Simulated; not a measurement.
Program: an electronic-structure code.

input.yaml

```yaml
crystal:
  lattice:
    - [0.0, 6.058, 6.058]
    - [6.058, 0.0, 6.058]
    - [6.058, 6.058, 0.0]
  atoms:
    - { symbol: In, position: [-0.03045365, 0.04337734, 0.00929185] }
    - { symbol: As, position: [0.10056168, 0.18387623, 0.144478] }
    - { symbol: In, position: [-0.00123396, 0.03397252, 0.50051544] }
    - { symbol: As, position: [0.13083076, 0.15694374, 0.63376474] }
    - { symbol: In, position: [0.09460255, 0.54861837, -0.12875012] }
    - { symbol: As, position: [0.1528021, 0.67362416, 0.06727437] }
    - { symbol: In, position: [-0.00326558, 0.52320311, 0.47387536] }
    - { symbol: As, position: [0.19209231, 0.66053267, 0.52005865] }
    - { symbol: In, position: [0.48559058, 0.07664673, -0.04299352] }
    - { symbol: As, position: [0.61135926, 0.10932807, 0.16599305] }
    - { symbol: In, position: [0.47250966, -0.04708743, 0.52412405] }
    - { symbol: As, position: [0.62569409, 0.11024552, 0.60851182] }
    - { symbol: In, position: [0.49477145, 0.50521453, 0.05553757] }
    - { symbol: As, position: [0.595781, 0.67372904, 0.135654] }
    - { symbol: In, position: [0.55744451, 0.46606937, 0.47185524] }
    - { symbol: As, position: [0.6332793, 0.56016565, 0.66801904] }
    - { symbol: O, position: [0.81645316, 0.69442805, 0.97996843] }
basis:
  ecutwfc: 420.0
kpoints:
  mp_grid: { grid: [2, 2, 2] }
hamiltonian:
  xc: pbesol
  pseudopotentials: { kind: paw, paw: { folder: soft_1 } }
scf:
  occupations: { method: fermi_dirac, width: 0.1 }
  lower_state_search: "off"
  max_iter: 91
md:
  timestep: 10.0
  n_steps: 25
  ensemble: nvt_langevin
  temperature: 1260.0
  initial_velocities: maxwell_boltzmann
  seed: 607028
  friction: 0.01
```

Launched with:

```bash
$ dft run input.yaml --threads 4 --pin off --max-ram 10240MiB --backend cpu --events-out ev --progress --plain --runs-dir out
```

Is this a sound run?

The time step is many times too long. The program accepted the input, but its numbers aren't properties of this system. All steps were run.

```
md step     0: t =     0.00 fs  T =  1185.9 K  F+E_penalty+E_count = -83267.40057952 eV  E_kin = 2.605882 eV  (12 SCF iters)
md step     1: t =    10.00 fs  T =  1238.3 K  F+E_penalty+E_count = -83267.41515339 eV  E_kin = 2.720970 eV  (9 SCF iters)
md step     2: t =    20.00 fs  T =  1359.5 K  F+E_penalty+E_count = -83267.33982457 eV  E_kin = 2.987323 eV  (8 SCF iters)
md step     3: t =    30.00 fs  T =  1424.1 K  F+E_penalty+E_count = -83267.14484968 eV  E_kin = 3.129380 eV  (9 SCF iters)
md step     4: t =    40.00 fs  T =  1144.4 K  F+E_penalty+E_count = -83266.77954391 eV  E_kin = 2.514809 eV  (9 SCF iters)
md step     5: t =    50.00 fs  T =  1068.0 K  F+E_penalty+E_count = -83266.33682890 eV  E_kin = 2.346842 eV  (8 SCF iters)
md step     6: t =    60.00 fs  T =  1119.2 K  F+E_penalty+E_count = -83266.13074077 eV  E_kin = 2.459411 eV  (8 SCF iters)
md step     7: t =    70.00 fs  T =  1434.4 K  F+E_penalty+E_count = -83266.53697005 eV  E_kin = 3.151954 eV  (8 SCF iters)
md step     8: t =    80.00 fs  T =  1517.4 K  F+E_penalty+E_count = -83266.95547792 eV  E_kin = 3.334346 eV  (12 SCF iters)
md step     9: t =    90.00 fs  T =  1558.4 K  F+E_penalty+E_count = -83266.85446007 eV  E_kin = 3.424396 eV  (11 SCF iters)
md step    10: t =   100.00 fs  T =  1293.4 K  F+E_penalty+E_count = -83266.39042194 eV  E_kin = 2.842179 eV  (12 SCF iters)
md step    11: t =   110.00 fs  T =  1082.7 K  F+E_penalty+E_count = -83266.14636428 eV  E_kin = 2.379091 eV  (10 SCF iters)
md step    12: t =   120.00 fs  T =  1337.6 K  F+E_penalty+E_count = -83266.43982220 eV  E_kin = 2.939231 eV  (13 SCF iters)
md step    13: t =   130.00 fs  T =  1439.8 K  F+E_penalty+E_count = -83266.37934952 eV  E_kin = 3.163933 eV  (11 SCF iters)
md step    14: t =   140.00 fs  T =  1454.8 K  F+E_penalty+E_count = -83266.07688237 eV  E_kin = 3.196820 eV  (9 SCF iters)
md step    15: t =   150.00 fs  T =  1214.7 K  F+E_penalty+E_count = -83266.11508707 eV  E_kin = 2.669207 eV  (9 SCF iters)
md step    16: t =   160.00 fs  T =  1321.0 K  F+E_penalty+E_count = -83266.24029320 eV  E_kin = 2.902765 eV  (9 SCF iters)
md step    17: t =   170.00 fs  T =  1217.1 K  F+E_penalty+E_count = -83266.11878872 eV  E_kin = 2.674427 eV  (9 SCF iters)
md step    18: t =   180.00 fs  T =  1071.5 K  F+E_penalty+E_count = -83265.83152703 eV  E_kin = 2.354627 eV  (9 SCF iters)
md step    19: t =   190.00 fs  T =  1101.2 K  F+E_penalty+E_count = -83265.32759901 eV  E_kin = 2.419814 eV  (9 SCF iters)
md step    20: t =   200.00 fs  T =  1136.1 K  F+E_penalty+E_count = -83264.93943954 eV  E_kin = 2.496420 eV  (10 SCF iters)
md step    21: t =   210.00 fs  T =  1609.2 K  F+E_penalty+E_count = -83265.23963326 eV  E_kin = 3.536097 eV  (10 SCF iters)
md step    22: t =   220.00 fs  T =  1744.4 K  F+E_penalty+E_count = -83265.54831905 eV  E_kin = 3.833080 eV  (9 SCF iters)
md step    23: t =   230.00 fs  T =  1609.8 K  F+E_penalty+E_count = -83265.28293009 eV  E_kin = 3.537447 eV  (9 SCF iters)
md step    24: t =   240.00 fs  T =  1502.2 K  F+E_penalty+E_count = -83265.24953025 eV  E_kin = 3.300929 eV  (10 SCF iters)
md step    25: t =   250.00 fs  T =  1306.5 K  F+E_penalty+E_count = -83264.82435319 eV  E_kin = 2.870974 eV  (10 SCF iters)
```

Cost: the PBEsol dynamics run behind this (17 atoms in its input) needed 80 s of wall time on 4 threads of AMD EPYC 9R45 (Zen 5), with a peak memory of 1.9 GiB. The host was shared, so the time is rough. The program was a development build.
